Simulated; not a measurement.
# Isostructural Na3Al, Na3Ga, Na3In: table of trends in Python

Aim: a table of trends, for isostructural Na3Al, Na3Ga, Na3In, run from a script.

Program: an electronic-structure code, driven from Python. Level of theory: DFT LDA, plane waves, PAW. These are calculated values, not measurements.

## (1) The system

Na3Al Fm-3m: Symmetry: Fm-3m, No. 225, cubic system. Conventional cell: a = 7.666 Å, b = 7.666 Å, c = 7.666 Å, α = 90.00°, β = 90.00°, γ = 90.00°. Around Na (site symmetry -43m) lie 4 Na at 3.32 Å and 4 Al at 3.32 Å. Na (site symmetry m-3m) has 8 Na at 3.32 Å as nearest neighbours. Al (site symmetry m-3m) is surrounded by 8 Na at 3.32 Å.

Na3Ga Fm-3m: Symmetry: Fm-3m, No. 225, cubic system. Conventional cell: a = 7.651 Å, b = 7.651 Å, c = 7.651 Å, α = 90.00°, β = 90.00°, γ = 90.00°. Around Na (site symmetry -43m) lie 4 Na at 3.31 Å and 4 Ga at 3.31 Å. Na (site symmetry m-3m) has 8 Na at 3.31 Å as nearest neighbours. Ga (site symmetry m-3m) is surrounded by 8 Na at 3.31 Å.

Na3In Fm-3m: The structure is cubic, space group Fm-3m (No. 225). The conventional cell has a = 7.781 Å, b = 7.781 Å, c = 7.781 Å, α = 90.00°, β = 90.00°, γ = 90.00°. Na (site symmetry -43m) has 4 Na at 3.37 Å and 4 In at 3.37 Å as nearest neighbours. Na (site symmetry m-3m) has 8 Na at 3.37 Å as nearest neighbours. In (site symmetry m-3m) is surrounded by 8 Na at 3.37 Å.

The script holds or builds the structure itself.

## (2) The code

File na3al_trend.py:

```python
# -*- coding: utf-8 -*-
'''Trends along isostructural compounds in space group Fm-3m, after relaxing atoms and volume at fixed cell shape.'''

import csv
import logging
import sys
import warnings

import dft as az
import numpy as np

logging.basicConfig(stream=sys.stdout, format='%(name)s: %(message)s')
logger = logging.getLogger('na3al')
logger.setLevel(logging.INFO)


def run_phase(name, crystal, relax=True):
    calc = (
        crystal.calculation()
        .scf(tolerance=1e-09)
        .functional(az.Functional.LDA)
        .basis(520)
        .kpoints(spacing=0.15)
        .occupations('cold', width=0.1)
        .stress()
        .band_table()
    )
    if relax:
        calc = calc.relax(force_tolerance=0.03, fix_cell=['shape'])
    return calc.run()

def bulk_modulus(name, outcome, step=0.02):
    # B = -V dP/dV from the pressures of two uniformly scaled cells, atoms held at their fractions
    pressure = []
    for factor in (1 - step, 1.0, 1 + step):
        cell = az.Crystal(lattice=az.Lattice.of(outcome.lattice.cell_ang * factor ** (1 / 3)))
        for site in outcome.report['lattice']['sites']:
            cell = cell.atom(site['symbol'], site['position_frac'])
        pressure.append(np.trace(run_phase(name, cell, relax=False).report['stress_gpa']) / 3)
    slope, bend = (pressure[0] - pressure[2]) / (2 * step), abs(pressure[0] + pressure[2] - 2 * pressure[1])
    # a jump of mesh or basis between the cells shows as a kink: no modulus then
    return float(slope) if bend < 12 * step**2 * abs(slope) + 0.15 and abs(pressure[1]) < 1.5 else float('nan')


def volume_per_atom(outcome):
    return abs(np.linalg.det(outcome.lattice.cell_ang)) / len(outcome.lattice.sites)


def main():
    warnings.simplefilter('ignore', az.DeckWarning)

    phases = {}
    na3al = (
        az.Lattice.from_parameters(5.420686, 5.420686, 5.420686, alpha=60.0, beta=60.0, gamma=60.0)
        .atom('Na', [0.25, 0.25, 0.25])
        .atom('Na', [0.75, 0.75, 0.75])
        .atom('Na', [0.5, 0.5, 0.5])
        .atom('Al', [0.0, 0.0, 0.0])
    )
    phases['Na3Al'] = na3al
    na3ga = (
        az.Lattice.fcc(7.651242)
        .space_group(225)
        .atom('Na', [0.25, 0.75, 0.75])
        .atom('Na', [0.5, 0.0, 0.0])
        .atom('Ga', [0.0, 0.0, 0.0])
        .primitive()
    )
    phases['Na3Ga'] = na3ga
    na3in = (
        az.Lattice.of([0.0, 3.890459, 3.890459], [3.890459, 0.0, 3.890459], [3.890459, 3.890459, 0.0])
        .atom('Na', [0.25, 0.25, 0.25])
        .atom('Na', [0.75, 0.75, 0.75])
        .atom('Na', [0.5, 0.5, 0.5])
        .atom('In', [0.0, 0.0, 0.0])
    )
    phases['Na3In'] = na3in

    done = {}
    for name, crystal in phases.items():
        try:
            done[name] = run_phase(name, crystal)
        except az.NonConvergedError as error:
            print(name, 'did not converge:', str(error)[:120])

    rows = [(name, volume_per_atom(o), bulk_modulus(name, o)) for name, o in done.items()]
    with open('trend.csv', 'w', newline='') as handle:
        writer = csv.writer(handle)
        writer.writerow(['compound', 'V (A^3/atom)', 'B (GPa)'])
        writer.writerows([round(v, 4) if isinstance(v, float) else v for v in row] for row in rows)
    print(open('trend.csv').read())


if __name__ == '__main__':
    main()
```

## (3) Running it

Command:

```
$ python na3al_trend.py
```

The program printed:

```text
compound,V (A^3/atom),B (GPa)
Na3Al,25.8537,17.7386
Na3Ga,24.6387,17.5666
Na3In,26.7813,17.4231
```

It took 2.1 min on 1 thread of Intel Xeon Platinum 8488C (Sapphire Rapids), shared host; peak memory 0.58 GiB.

## (4) The engine's runs

The 12 runs, in the order started:

| run | kind of run | system | energy (eV/atom) | final volume (Å³/atom) | pressure (GPa) | SCF cycles in all | CPU time (s) |
| --- | --- | --- | --- | --- | --- | --- | --- |
| 1 | relaxation | Na3Al (4 atoms) | -1228.0109 | 25.85 | 0.00 | 32 | 19 |
| 2 | relaxation | Na3Ga (4 atoms) | -2026.6608 | 24.64 | 0.00 | 48 | 32 |
| 3 | relaxation | Na3In (4 atoms) | -2464.3107 | 26.78 | -0.02 | 36 | 29 |
| 4 | single point | Na3Al (4 atoms) | -1228.0103 | 25.34 | 0.38 | 9 | 3.8 |
| 5 | single point | Na3Al (4 atoms) | -1228.0109 | 25.85 | 0.00 | 9 | 3.5 |
| 6 | single point | Na3Al (4 atoms) | -1228.0104 | 26.37 | -0.33 | 9 | 3.8 |
| 7 | single point | Na3Ga (4 atoms) | -2026.6602 | 24.15 | 0.37 | 10 | 5.9 |
| 8 | single point | Na3Ga (4 atoms) | -2026.6608 | 24.64 | 0.00 | 10 | 6.6 |
| 9 | single point | Na3Ga (4 atoms) | -2026.6602 | 25.13 | -0.34 | 11 | 6.1 |
| 10 | single point | Na3In (4 atoms) | -2464.3102 | 26.25 | 0.35 | 9 | 5 |
| 11 | single point | Na3In (4 atoms) | -2464.3107 | 26.78 | -0.02 | 9 | 5.4 |
| 12 | single point | Na3In (4 atoms) | -2464.3101 | 27.32 | -0.35 | 8 | 4.8 |

Energies are free energies F = E - TS of the smeared occupations. Totals carry meaning only in balanced differences at one level of theory.

## (5) Path of the relaxation of run 1

The steps of the relaxation:

```csv
step,energy from step 1 (eV/cell),largest force component (eV/Å),pressure (GPa),volume (Å³)
1,0.0000,0.0000,-1.26,112.63
2,-0.0238,0.0000,-0.84,109.04
3,-0.0388,0.0000,0.14,102.64
4,-0.0392,0.0000,0.00,103.41
5,-0.0390,0.0000,0.00,103.41
```

Step 1 is the start. Step 5 repeats the geometry before it on a plane-wave basis chosen anew for that cell, so its energy need not be comparable with the rows above.

Lengths and angles in the start's conventional setting:

|  | before | after | change |
| --- | --- | --- | --- |
| a (Å) | 7.666 | 7.451 | -2.8 % |
| b (Å) | 7.666 | 7.451 | -2.8 % |
| c (Å) | 7.666 | 7.451 | -2.8 % |
| volume (Å³/atom) | 28.16 | 25.85 | -8.2 % |
| shortest distance (Å) | 3.319 | 3.226 | -2.8 % |
| space group (0.01 Å) | Fm-3m | Fm-3m | same |

The run keeps the 48 symmetry operations of the start, so it could not have lowered the symmetry.

## (6) How the relaxation of run 2 went

The steps of the relaxation:

```
step  E - E(step 1) (eV/cell)  largest force component (eV/Å)  pressure (GPa)  volume (Å³)
   1                   0.0000                          0.0000           -1.64       111.98
   2                  -0.0414                          0.0000           -1.22       107.37
   3                  -0.0744                          0.0000            0.50        95.91
   4                  -0.0782                          0.0000           -0.08        98.99
   5                  -0.0784                          0.0000            0.00        98.55
   6                  -0.0782                          0.0000            0.00        98.55
```

Step 1 is the start. Step 6 repeats the geometry before it on a plane-wave basis chosen anew for that cell, so its energy need not be comparable with the rows above.

Lengths and angles in the start's conventional setting:

|  | before | after | change |
| --- | --- | --- | --- |
| a (Å) | 7.651 | 7.332 | -4.2 % |
| b (Å) | 7.651 | 7.332 | -4.2 % |
| c (Å) | 7.651 | 7.332 | -4.2 % |
| volume (Å³/atom) | 27.99 | 24.64 | -12.0 % |
| shortest distance (Å) | 3.313 | 3.175 | -4.2 % |
| space group (0.01 Å) | Fm-3m | Fm-3m | same |

The run keeps the 48 symmetry operations of the start, so it could not have lowered the symmetry.

## (7) What came out

| quantity | value |
| --- | --- |
| runs compared | 12 |
| Na3Al (run 1): relaxed volume, space group | 25.85 Å³/atom, Fm-3m |
| Na3Ga (run 2): relaxed volume, space group | 24.64 Å³/atom, Fm-3m |
| Na3In (run 3): relaxed volume, space group | 26.78 Å³/atom, Fm-3m |

In words: By relaxed volume an atom the order is Na3Ga (run 2) < Na3Al (run 1) < Na3In (run 3). In CPU time, run 2 cost about 9.1 times as much as run 5. In run 1, over 3 moves the cell shrank by 8.2 % in volume, and the space group stayed Fm-3m. In run 2, over 4 moves the cell shrank by 12.0 % in volume, and the space group stayed Fm-3m. The program warned that this SCF threshold is loose for forces or stresses. Atoms and volume are relaxed with the cell's shape held, which in cells of lower than cubic symmetry can hide stresses and shift volumes. Pressure is positive in compression. Some members of the series are computed structures and not known phases.
